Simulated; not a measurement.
# TaO3: tests of the settings, part 3 of 4

This session on TaO3 sets out to relax the cell with several choices of k mesh.

DFT PBEsol, scalar-relativistic, plane waves, PAW. The steps go on from the part before.

### 5 Relaxation, k mesh: 4×4×4

input.yaml reads:

```yaml
crystal:
  lattice:
    - [3.96034437, 0.0, 0.0]
    - [0.0, 3.96034437, 0.0]
    - [0.0, 0.0, 3.96034437]
  atoms:
    - { symbol: Ta, position: [0.5, 0.5, 0.5] }
    - { symbol: O, position: [0.0, 0.5, 0.5], spin: 0.35 }
    - { symbol: O, position: [0.5, 0.5, 0.0], spin: 0.35 }
    - { symbol: O, position: [0.5, 0.0, 0.5], spin: 0.35 }
basis:
  ecutwfc: 420
kpoints:
  mp_grid: { grid: [4, 4, 4] }
hamiltonian:
  xc: pbesol
scf:
  occupations: { method: gaussian, width: 0.1 }
output:
  forces: true
  stress: true
  eigenvalues: true
  populations: true
magnetization:
  spin_polarized: true
relax:
  adjacent_minimum: "off"
  f_tol: 0.01
  max_steps: 60
  cell: { stress_tol: 0.05 }
```

On the command line:

```bash
dft run input.yaml --threads 1 --pin off --max-ram 2560MiB --backend cpu --events-out ev --progress --plain --runs-dir out
```

Output:

```text
Warning: RAYON_NUM_THREADS=1 ignored (pool sized by the plan → 1); use --threads N
Engine: dft, x86_64-unknown-linux-gnu
Pseudopotentials: kind: paw
Pseudopotential: Ta, paw, valence charge 13, recommended cutoff 420 eV (normal), Ta.paw
Pseudopotential: O, paw, valence charge 6, recommended cutoff 420 eV (normal), O.paw
Functional definition: PBEsol
  exchange = pbesol_x
  correlation = pbesol_c
Crystal: 4 atoms, lattice volume = 62.115 Å³
Basis set: ecut = 420 eV, 1213 PW (Γ), exchange–correlation on 54×54×54 points (8 copies of the dense FFT grid, shifted against one another)
Bands: 21, of which v1, the nominal top of the filled ones, is band 16 counted from 1 (15 counted from 0)
Symmetry: 48 space group operations
Space group: Pm-3m (ITA 221), of the structure as read, at distance tolerance 4.0e-5 Å
Magnetic group: BNS 221.92 (UNI 1594), of the structure as read, at distance tolerance 4.0e-5 Å
k-points: 10 of 64
Non-local potential: Ta, projectors of the file, l = 0: 3, l = 1: 2, l = 2: 2, l = 3: 1
Non-local potential: O, projectors of the file, l = 0: 2, l = 1: 2, l = 2: 1
PAW form: soft (Blöchl's): semilocal exchange-correlation on the pseudo side does not see the compensation charge
PAW frozen core: Ta, regenerated for the run's functional, and the local potential with it (the file was generated under x = pbe(κ = 0.804, μ = 0.2195149727645171), c = pbe(β = 0.06672455060314922))
PAW frozen core: O, regenerated for the run's functional, and the local potential with it (the file was generated under x = pbe(κ = 0.804, μ = 0.2195149727645171), c = pbe(β = 0.06672455060314922))
PAW one-centre angular grid: Ta, 590 points (default); XC on 64 Gauss nodes
PAW one-centre angular grid: O, 110 points (default); XC on 64 Gauss nodes
Initial density: superposition of atomic densities (chi_scale 0.1, normalization cell, long waves kept (reshape's long-wave potential 0.00 eV rms))
Starting moments: Σ|m| = 1.05 μB on 3 of 4 sites
Initial wavefunctions: pseudopotential atomic-orbital guess
Functional: x = pbesol(κ = 0.804, μ = 0.12345679012345678), c = pbesol(β = 0.046)
SCF iter   1: F=—  HF=-11486.287578 eV  |F-HF|=—  |Δ(HF+E_count)|=         —  Δρ=3.78e-2 (↑2.98e-2 ↓3.78e-2)  dr2=2.61e0  dr2_m=3.82e-2  M=0.678 μB ∫|m|=0.858 μB  β_m=0.30  ethr=3.10e-3  ⟨swp⟩=5.5  Hψ=1965  notcnv=0
Mixer restart at iter 1: flushing history
preconditioner: auto → Kerker (q_TF=auto, 2.430 Å⁻¹)  [metal: Δε(μ)=0.093 eV  Ē_g=11.545 eV  σ=0.100 eV  W_gap=0.49  n_scr=18 (ndim 8)  ℏωp=22.6 eV  f_vac=0.131  D(μ)=3.49/eV (n_scr^D=32)]
spin=Collinear: Kerker preconditioning applied to the charge; magnetization (m = ρ↑ − ρ↓) channel mixes plain (no charge-response kernel on spin).
SCF iter   2: F=—  HF=-11487.077295 eV  |F-HF|=—  |Δ(HF+E_count)|=   7.90e-1  Δρ=2.45e-2 (↑1.68e-2 ↓2.45e-2)  dr2=9.37e-1  dr2_m=1.98e-2  M=0.692 μB ∫|m|=0.858 μB  β_m=0.47  ethr=3.10e-3  ⟨swp⟩=2.0  Hψ=655  notcnv=0  defer=14
preconditioner: auto → Resta (q_TF=auto, 2.430 Å⁻¹)  ε∞=4.7  [insulator: Δε(μ)=0.102 eV  Ē_g=11.798 eV  σ=0.100 eV  W_gap=0.53  n_scr=18 (ndim 8)  ℏωp=22.6 eV  f_vac=0.131  D(μ)=3.70/eV (n_scr^D=32)  ε∞_Penn≈4.7]
spin=Collinear: Resta preconditioning applied to the charge; magnetization (m = ρ↑ − ρ↓) channel mixes plain (no charge-response kernel on spin).
SCF iter   3: F=—  HF=-11489.648610 eV  |F-HF|=—  |Δ(HF+E_count)|=    2.57e0  Δρ=1.03e-2 (↑9.05e-3 ↓1.03e-2)  dr2=2.28e-1  dr2_m=2.91e-3  M=0.721 μB ∫|m|=0.867 μB  β_m=0.73  ethr=3.02e-3  ⟨swp⟩=3.0  Hψ=725  notcnv=0  defer=21
SCF iter   4: F=—  HF=-11490.293983 eV  |F-HF|=—  |Δ(HF+E_count)|=         —  Δρ=7.40e-3 (↑7.40e-3 ↓4.58e-3)  dr2=2.95e-2  dr2_m=1.62e-2  M=0.920 μB ∫|m|=1.074 μB  β_m=0.73  ethr=7.35e-4  ⟨swp⟩=2.6  Hψ=846  notcnv=0  defer=21
Mixer restart at iter 4: flushing history
SCF iter   5: F=—  HF=-11490.306598 eV  |F-HF|=—  |Δ(HF+E_count)|=   1.26e-2  Δρ=4.15e-3 (↑3.44e-3 ↓4.15e-3)  dr2=5.97e-3  dr2_m=6.48e-3  M=0.973 μB ∫|m|=1.147 μB  β_m=0.86  ethr=9.50e-5  ⟨swp⟩=2.3  Hψ=693  notcnv=0  defer=20
SCF iter   6: F=—  HF=-11490.312029 eV  |F-HF|=—  |Δ(HF+E_count)|=   5.43e-3  Δρ=1.71e-3 (↑1.71e-3 ↓7.77e-4)  dr2=3.27e-3  dr2_m=1.55e-4  M=0.990 μB ∫|m|=1.187 μB  β_m=0.79  ethr=1.92e-5  ⟨swp⟩=2.0  Hψ=668  notcnv=0  defer=21
SCF iter   7: F=—  HF=-11490.313354 eV  |F-HF|=—  |Δ(HF+E_count)|=   1.33e-3  Δρ=4.34e-4 (↑4.34e-4 ↓3.47e-4)  dr2=2.22e-4  dr2_m=6.17e-5  M=0.992 μB ∫|m|=1.196 μB  β_m=0.90  ethr=1.05e-5  ⟨swp⟩=2.0  Hψ=677  notcnv=0  defer=21
SCF iter   8: F=—  HF=-11490.313853 eV  |F-HF|=—  |Δ(HF+E_count)|=   4.99e-4  Δρ=2.35e-4 (↑2.35e-4 ↓1.09e-4)  dr2=6.48e-5  dr2_m=1.23e-5  M=0.991 μB ∫|m|=1.193 μB  β_m=0.94  ethr=7.16e-7  ⟨swp⟩=2.0  Hψ=624  notcnv=0  defer=21
SCF iter   9: F=—  HF=-11490.313020 eV  |F-HF|=—  |Δ(HF+E_count)|=   8.33e-4  Δρ=2.93e-5 (↑2.24e-5 ↓2.93e-5)  dr2=2.63e-6  dr2_m=3.09e-8  M=0.992 μB ∫|m|=1.194 μB  β_m=0.97  ethr=2.09e-7  ⟨swp⟩=2.0  Hψ=660  notcnv=0  defer=21
SCF iter  10: F=—  HF=-11490.313034 eV  |F-HF|=—  |Δ(HF+E_count)|=   1.32e-5  Δρ=8.31e-6 (↑8.31e-6 ↓5.34e-6)  dr2=4.45e-8  dr2_m=1.97e-8  M=0.991 μB ∫|m|=1.194 μB  β_m=0.99  ethr=8.47e-9  ⟨swp⟩=2.4  Hψ=658  notcnv=0  defer=21
SCF iter  11: F=—  HF=-11490.313034 eV  |F-HF|=—  |Δ(HF+E_count)|=   2.80e-7  Δρ=3.15e-6 (↑3.15e-6 ↓1.62e-6)  dr2=2.18e-9  dr2_m=2.95e-9  M=0.991 μB ∫|m|=1.194 μB  β_m=0.99  ethr=1.43e-10  ⟨swp⟩=2.5  Hψ=673  notcnv=0  defer=21
SCF iter  12: F=-11490.313034 eV  HF=-11490.313034 eV  |F-HF|=4.37e-11  |Δ(HF+E_count)|=   7.28e-9  Δρ=2.01e-7 (↑1.27e-7 ↓2.01e-7)  dr2=3.89e-11  dr2_m=3.24e-12  M=0.991 μB ∫|m|=1.194 μB  ethr=7.05e-12  ⟨swp⟩=6.6  Hψ=1494  notcnv=0
SCF 1 converged in 12 iterations: F = -11490.313034 eV  dr2 = 3.89e-11
relax step   1: F+E_penalty+E_count = -11490.31303397 eV  Δ(F+E_penalty+E_count) = +0.000e0 eV  max|allowed force component| = 5.259e-30 eV/Å  Δτ_max = 0.0000 Å  P = -4.643 GPa  Ω = 62.115 Å³  (12 SCF iters, dr2 threshold 1.00e-7 eV, accepted)
Crystal: 4 atoms, lattice volume = 60.401 Å³
Basis set: ecut = 420 eV, 1189 PW (Γ), exchange–correlation on 54×54×54 points (8 copies of the dense FFT grid, shifted against one another)
Initial density: handed on by an earlier stage of this run
Starting moments: Σ|m| = 1.05 μB on 3 of 4 sites; this step starts from the density that it was given
Initial wavefunctions: those handed on with the density
iter 1 solved again at ethr=2.96e-5 eV; its pass at ethr=3.10e-3 eV (dr2=9.17e-3 eV) is discarded
SCF iter   1: F=—  HF=-11490.340390 eV  |F-HF|=—  |Δ(HF+E_count)|=         —  Δρ=2.07e-3 (↑1.74e-3 ↓2.07e-3)  dr2=9.42e-3  dr2_m=7.36e-5  M=0.977 μB ∫|m|=1.169 μB  β_m=0.65  ethr=2.96e-5  ⟨swp⟩=1.3  Hψ=2345  notcnv=0
preconditioner: auto → Resta (q_TF=auto, 2.441 Å⁻¹)  ε∞=4.4  [insulator: Δε(μ)=0.110 eV  Ē_g=12.426 eV  σ=0.100 eV  W_gap=0.52  n_scr=18 (ndim 8)  ℏωp=22.9 eV  f_vac=0.196  D(μ)=3.77/eV (n_scr^D=32)  ε∞_Penn≈4.4]
spin=Collinear: Resta preconditioning applied to the charge; magnetization (m = ρ↑ − ρ↓) channel mixes plain (no charge-response kernel on spin).
SCF iter   2: F=—  HF=-11490.340495 eV  |F-HF|=—  |Δ(HF+E_count)|=   1.05e-4  Δρ=7.14e-4 (↑5.51e-4 ↓7.14e-4)  dr2=1.28e-3  dr2_m=2.23e-5  M=0.977 μB ∫|m|=1.166 μB  β_m=0.62  ethr=2.96e-5  ⟨swp⟩=3.0  Hψ=765  notcnv=0
SCF iter   3: F=—  HF=-11490.340990 eV  |F-HF|=—  |Δ(HF+E_count)|=   4.95e-4  Δρ=2.48e-4 (↑2.48e-4 ↓2.24e-4)  dr2=1.42e-4  dr2_m=2.73e-6  M=0.977 μB ∫|m|=1.165 μB  β_m=0.81  ethr=4.12e-6  ⟨swp⟩=2.0  Hψ=641  notcnv=0
SCF iter   4: F=—  HF=-11490.341090 eV  |F-HF|=—  |Δ(HF+E_count)|=   1.01e-4  Δρ=5.02e-5 (↑4.38e-5 ↓5.02e-5)  dr2=1.11e-5  dr2_m=2.74e-8  M=0.977 μB ∫|m|=1.164 μB  β_m=0.89  ethr=4.59e-7  ⟨swp⟩=2.5  Hψ=615  notcnv=0
SCF iter   5: F=—  HF=-11490.341115 eV  |F-HF|=—  |Δ(HF+E_count)|=   2.46e-5  Δρ=3.50e-5 (↑3.50e-5 ↓2.98e-5)  dr2=2.83e-6  dr2_m=1.47e-8  M=0.976 μB ∫|m|=1.164 μB  β_m=0.93  ethr=3.59e-8  ⟨swp⟩=2.0  Hψ=640  notcnv=0
SCF iter   6: F=—  HF=-11490.341120 eV  |F-HF|=—  |Δ(HF+E_count)|=   5.28e-6  Δρ=1.39e-5 (↑1.25e-5 ↓1.39e-5)  dr2=2.83e-7  dr2_m=6.61e-10  M=0.976 μB ∫|m|=1.163 μB  β_m=0.91  ethr=9.14e-9  ⟨swp⟩=2.0  Hψ=638  notcnv=0
SCF iter   7: F=-11490.341121 eV  HF=-11490.341121 eV  |F-HF|=1.67e-8  |Δ(HF+E_count)|=   6.37e-7  Δρ=3.86e-6 (↑3.62e-6 ↓3.86e-6)  dr2=3.69e-8  dr2_m=2.56e-11  M=0.976 μB ∫|m|=1.163 μB  ethr=9.13e-10  ⟨swp⟩=3.0  Hψ=1557  notcnv=0
SCF 2 converged in 7 iterations: F = -11490.341121 eV  dr2 = 3.69e-8
relax step   2: F+E_penalty+E_count = -11490.34112094 eV  Δ(F+E_penalty+E_count) = -2.809e-2 eV  max|allowed force component| = 3.642e-29 eV/Å  Δτ_max = 0.0000 Å  P = +0.794 GPa  Ω = 60.401 Å³  energy of the carried Pulay correction = +6.821e-3 eV  (7 SCF iters, dr2 threshold 4.00e-7 eV, accepted)
Crystal: 4 atoms, lattice volume = 60.645 Å³
iter 1 solved again at ethr=8.16e-7 eV; its pass at ethr=3.10e-3 eV (dr2=2.53e-4 eV) is discarded
SCF iter   1: F=—  HF=-11490.340708 eV  |F-HF|=—  |Δ(HF+E_count)|=         —  Δρ=3.15e-4 (↑2.56e-4 ↓3.15e-4)  dr2=2.06e-4  dr2_m=3.49e-6  M=0.979 μB ∫|m|=1.168 μB  β_m=0.65  ethr=8.16e-7  ⟨swp⟩=2.0  Hψ=2281  notcnv=0
preconditioner: auto → Resta (q_TF=auto, 2.440 Å⁻¹)  ε∞=4.4  [insulator: Δε(μ)=0.109 eV  Ē_g=12.431 eV  σ=0.100 eV  W_gap=0.52  n_scr=18 (ndim 8)  ℏωp=22.9 eV  f_vac=0.208  D(μ)=3.77/eV (n_scr^D=32)  ε∞_Penn≈4.4]
spin=Collinear: Resta preconditioning applied to the charge; magnetization (m = ρ↑ − ρ↓) channel mixes plain (no charge-response kernel on spin).
SCF iter   2: F=—  HF=-11490.340707 eV  |F-HF|=—  |Δ(HF+E_count)|=   1.23e-6  Δρ=1.13e-4 (↑8.29e-5 ↓1.13e-4)  dr2=2.85e-5  dr2_m=1.04e-6  M=0.979 μB ∫|m|=1.169 μB  β_m=0.63  ethr=6.66e-7  ⟨swp⟩=2.9  Hψ=751  notcnv=0
SCF iter   3: F=—  HF=-11490.340716 eV  |F-HF|=—  |Δ(HF+E_count)|=   9.88e-6  Δρ=3.81e-5 (↑3.81e-5 ↓3.46e-5)  dr2=3.03e-6  dr2_m=1.27e-7  M=0.980 μB ∫|m|=1.169 μB  β_m=0.81  ethr=9.19e-8  ⟨swp⟩=2.1  Hψ=642  notcnv=0
SCF iter   4: F=-11490.340719 eV  HF=-11490.340718 eV  |F-HF|=4.78e-7  |Δ(HF+E_count)|=   1.95e-6  Δρ=6.81e-6 (↑6.16e-6 ↓6.81e-6)  dr2=2.25e-7  dr2_m=7.39e-10  M=0.980 μB ∫|m|=1.169 μB  ethr=1.29e-9  ⟨swp⟩=3.5  Hψ=1711  notcnv=0
SCF 3 converged in 4 iterations: F = -11490.340719 eV  dr2 = 2.25e-7
relax step   3: F+E_penalty+E_count = -11490.34071893 eV  Δ(F+E_penalty+E_count) = +4.020e-4 eV  max|allowed force component| = 4.654e-29 eV/Å  Δτ_max = 0.0000 Å  P = -0.028 GPa  Ω = 60.645 Å³  energy of the carried Pulay correction = +5.836e-3 eV  (4 SCF iters, dr2 threshold 4.00e-7 eV, accepted)
[... 12 lines left out ...]
relax step   4: F+E_penalty+E_count = -11490.33605988 eV  Δ(F+E_penalty+E_count) = +4.659e-3 eV  max|allowed force component| = 1.420e-29 eV/Å  Δτ_max = 0.0000 Å  P = -0.195 GPa  Ω = 60.645 Å³  stress off target by 1.95e-1 GPa  SCF on the basis re-selected at this cell (its energy is not comparable with the rows above)  (7 SCF iters)
[... 10 lines left out ...]
relax step   5: F+E_penalty+E_count = -11490.33631878 eV  Δ(F+E_penalty+E_count) = -2.589e-4 eV  max|allowed force component| = 1.381e-30 eV/Å  Δτ_max = 0.0000 Å  P = -0.003 GPa  Ω = 60.587 Å³  energy of the carried Pulay correction = +2.231e-4 eV  (4 SCF iters, dr2 threshold 9.46e-8 eV, accepted)
iter 1 solved again at ethr=3.52e-9 eV; its pass at ethr=3.10e-3 eV (dr2=1.09e-6 eV) is discarded
SCF iter   1: F=—  HF=-11490.336319 eV  |F-HF|=—  |Δ(HF+E_count)|=         —  Δρ=1.51e-6 (↑1.43e-6 ↓1.51e-6)  dr2=1.05e-8  dr2_m=3.31e-11  M=0.979 μB ∫|m|=1.168 μB  β_m=0.65  ethr=3.52e-9  ⟨swp⟩=4.0  Hψ=3451  notcnv=0
preconditioner: auto → Resta (q_TF=auto, 2.440 Å⁻¹)  ε∞=4.4  [insulator: Δε(μ)=0.110 eV  Ē_g=12.434 eV  σ=0.100 eV  W_gap=0.52  n_scr=18 (ndim 8)  ℏωp=22.9 eV  f_vac=0.203  D(μ)=3.77/eV (n_scr^D=32)  ε∞_Penn≈4.4]
spin=Collinear: Resta preconditioning applied to the charge; magnetization (m = ρ↑ − ρ↓) channel mixes plain (no charge-response kernel on spin).
SCF iter   2: F=—  HF=-11490.336319 eV  |F-HF|=—  |Δ(HF+E_count)|=   1.58e-8  Δρ=9.38e-7 (↑9.38e-7 ↓9.27e-7)  dr2=4.83e-9  dr2_m=3.56e-11  M=0.979 μB ∫|m|=1.168 μB  β_m=0.65  ethr=3.39e-11  ⟨swp⟩=2.1  Hψ=564  notcnv=0
SCF iter   3: F=—  HF=-11490.336319 eV  |F-HF|=—  |Δ(HF+E_count)|=   1.44e-8  Δρ=3.55e-7 (↑2.28e-7 ↓3.55e-7)  dr2=2.34e-10  dr2_m=5.49e-12  M=0.979 μB ∫|m|=1.168 μB  β_m=0.73  ethr=1.56e-11  ⟨swp⟩=2.0  Hψ=606  notcnv=0
SCF iter   4: F=—  HF=-11490.336319 eV  |F-HF|=—  |Δ(HF+E_count)|=  6.11e-10  Δρ=1.52e-7 (↑1.52e-7 ↓1.25e-7)  dr2=2.58e-11  dr2_m=8.71e-13  M=0.979 μB ∫|m|=1.168 μB  β_m=0.80  ethr=1.00e-12  ⟨swp⟩=2.0  Hψ=627  notcnv=0
SCF iter   5: F=-11490.336319 eV  HF=-11490.336319 eV  |F-HF|=3.64e-12  |Δ(HF+E_count)|=  9.64e-11  Δρ=3.09e-8 (↑3.09e-8 ↓2.99e-8)  dr2=1.42e-12  dr2_m=5.50e-15  M=0.979 μB ∫|m|=1.168 μB  ethr=1.00e-12  ⟨swp⟩=3.0  Hψ=1357  notcnv=0
SCF 6 converged in 5 iterations: F = -11490.336319 eV  dr2 = 1.42e-12
relax step   6: F+E_penalty+E_count = -11490.33631878 eV  Δ(F+E_penalty+E_count) = -5.044e-9 eV  max|allowed force component| = 4.700e-30 eV/Å  Δτ_max = 0.0000 Å  P = -0.006 GPa  Ω = 60.587 Å³  stress off target by 5.67e-3 GPa  SCF on the basis re-selected at this cell (its energy is not comparable with the rows above)  (5 SCF iters)
basis re-selected at this cell: Δ(F+E_penalty+E_count) = -5.044e-9 eV, ΔP = -0.003 GPa vs the last step (what re-selecting the basis moved, of the pressure what is left beyond the Pulay correction that the steps carried, after the strain that the cell walked since its last selection, with what the two solves' SCF thresholds leave and, on support functions, any second-order correction that the steps lacked; it is no measure of the basis error at this ecutwfc). This SCF's stress stands 5.67e-3 GPa from its target on what of the cell is left free (relax.cell.stress_tol is 5.00e-2 GPa) and its largest allowed force component is 4.70e-30 eV/Å (relax.f_tol is 1.00e-2 eV/Å): within both
SCF converged after 5 iterations
Magnetization: 0.9791 μB (15.9895 up, 15.0105 down)
Absolute magnetization: 1.1682 μB (∫|ρ↑−ρ↓|, with the PAW one-centre terms)
Spin contamination: 0.0067 ħ² per cell (⟨S²⟩ above its minimum at these occupations)
Per-site moments (μB) at R_I (Å): [(-0.04007138043965515, 0.8100671335011282), (0.31637348769285734, 0.8100671335011282), (0.3163734876928575, 0.8100671335011282), (0.31637348769285695, 0.8100671335011282)]
Free energy (F): -11490.336319 eV
Harris-Foulkes:  -11490.336319 eV  (|F-HF|=3.64e-12)
Internal energy: -11490.317479 eV  (E = F + TS)
E sigma→0 (E₀):  -11490.326899 eV
Entropy (-TS):   -0.018840 eV (-4.710 meV/atom)
Fermi energy:    4.242550 eV
--- Per-component energies (eV) ---
  E_band       = -343.270855
  E_kinetic    = 881.128008
  E_local      = -2553.803688  (includes V_loc(G=0)·N_el)
  E_nonlocal   = 162.679694
  E_hartree    = 933.349599
  E_xc         = -431.030858
  E_vxc        = -478.119378  (∫ρ·V_xc dr)
  E_paw        = -8729.292740  (= ΣΔE_a)
  E_vpaw       = -221.861837  (= ΣTr[D̂ρ^β])
  E_aug_tail   = 0.007152  (compensation charges beyond the density's cutoff)
  E_ewald      = -1753.674155
  E_core_change = 0.319510  (= ΣΔE_core)
  E_smearing   = -0.018840  (= −TS)
  E_closure    = -0.000000  (closes the sum)
  Σ components = -11490.336319   (vs F -11490.336319, Δ=0.00e0)
--- Forces (eV/Å), atoms counted from 1 ---
  atom   1  Ta     0.00000000     0.00000000    -0.00000000
  atom   2  O      0.00000000    -0.00000000     0.00000000
  atom   3  O      0.00000000     0.00000000     0.00000000
  atom   4  O     -0.00000000    -0.00000000    -0.00000000
  max |Σ_I F_I| component: 4.34e-30 eV/Å
--- Stress (GPa, compression-positive) ---
       -0.005669      -0.000000       0.000000
       -0.000000      -0.005669       0.000000
        0.000000       0.000000      -0.005669
  P = ⅓ Tr σ = -0.0057 GPa (-0.057 kbar)
--- Band table (eV; the first three rows and the last of 20) ---
  k-point 0 ↑: bands = ["-62.6903", "-29.2639", "-29.2639", "-29.2639", "-13.4215", "-12.7340", "-12.7340", "1.7865", "1.7865", "1.7865", "3.1665", "3.1665", "3.1665", "3.5086", "3.5086", "3.5086", "7.1937", "7.1937", "7.1937", "11.0014", "11.8300"]
  k-point 1 ↑: bands = ["-62.6900", "-29.3212", "-29.2617", "-29.2617", "-13.2491", "-12.7257", "-12.2983", "0.4087", "1.7383", "1.7383", "2.4667", "2.5664", "2.5664", "3.0469", "3.4263", "3.4263", "7.2274", "8.5569", "8.5569", "11.8340", "11.8448"]
  k-point 2 ↑: bands = ["-62.6898", "-29.3773", "-29.2594", "-29.2594", "-13.1746", "-12.7173", "-11.6578", "-1.2537", "1.6031", "1.6031", "2.1129", "2.1991", "2.1991", "2.9319", "3.4227", "3.4227", "7.2618", "9.8078", "9.8078", "11.8586", "13.4331"]
  k-point 9 ↓: bands = ["-62.7282", "-29.4132", "-29.4132", "-29.4132", "-11.0565", "-11.0565", "-11.0565", "-1.0840", "-1.0840", "-0.9567", "0.3062", "0.3062", "0.3062", "4.8706", "4.8706", "4.8706", "11.5225", "11.5225", "11.5225", "13.7317", "17.9848"]
--- Relaxed structure (4 steps of the walk, 4 accepted, 2 SCFs on fresh bases) ---
  F+E_penalty+E_count = -11490.33631878 eV   max|allowed force component| = 4.700e-30 eV/Å   (the final SCF, on the basis selected at the relaxed cell)
  cell:  # Å, volume = 60.5872 Å³
    - [3.927598223035773, -3.611118645726067e-35, -6.419766481290786e-34]
    - [-3.611118645726067e-35, 3.927598223035773, 0.0]
    - [-6.419766481290786e-34, 0.0, 3.927598223035773]
  atoms:
    - { symbol: Ta, position: [0.5, 0.5, 0.5] }
    - { symbol: O, position: [-7.519343643475903e-38, 0.5, 0.5] }
    - { symbol: O, position: [0.5, 0.5, -8.904485881684548e-39] }
    - { symbol: O, position: [0.5, -4.946936589405627e-39, 0.5] }
--- Löwdin populations: 4 sites ---
  site symbol       q [e]    m [muB]
     0     Ta     11.2651    -0.1310
     1      O      6.5349     0.3721
     2      O      6.5349     0.3721
     3      O      6.5349     0.3721
  spilling = 0.004194 (of n_electrons = 31.000000)
```

Wall time 22 s (1 thread of Intel Xeon at 2.50GHz (Skylake/Cascade Lake), shared host); peak memory 0.35 GiB.

Step by step:

```
step  E - E(step 1) (eV/cell)  largest force component (eV/Å)  pressure (GPa)  volume (Å³)
   1                   0.0000                          0.0000           -4.64        62.12
   2                  -0.0281                          0.0000            0.79        60.40
   3                  -0.0277                          0.0000           -0.03        60.65
   4                  -0.0230                          0.0000           -0.19        60.65
   5                  -0.0233                          0.0000            0.00        60.59
   6                  -0.0233                          0.0000           -0.01        60.59
```

Step 1 is the start. Steps 4, 6 each repeat the geometry before them on a plane-wave basis chosen anew, so the energy can jump there without any move.

|  | before | after | change |
| --- | --- | --- | --- |
| a (Å) | 3.960 | 3.928 | -0.8 % |
| b (Å) | 3.960 | 3.928 | -0.8 % |
| c (Å) | 3.960 | 3.928 | -0.8 % |
| volume (Å³/atom) | 15.53 | 15.15 | -2.5 % |
| shortest distance (Å) | 1.980 | 1.964 | -0.8 % |
| space group (0.01 Å) | Pm-3m | Pm-3m | same |

The run keeps the 48 symmetry operations of the start, so it could not have lowered the symmetry.

Read-out: -2872.5817 eV/atom at zero smearing, volume 15.15 Å³/atom and no gap on the mesh. Site moments in spheres: O +0.32 (×3) μB; cell moment 0.98 μB.

(Continued in part 4 of 4.)
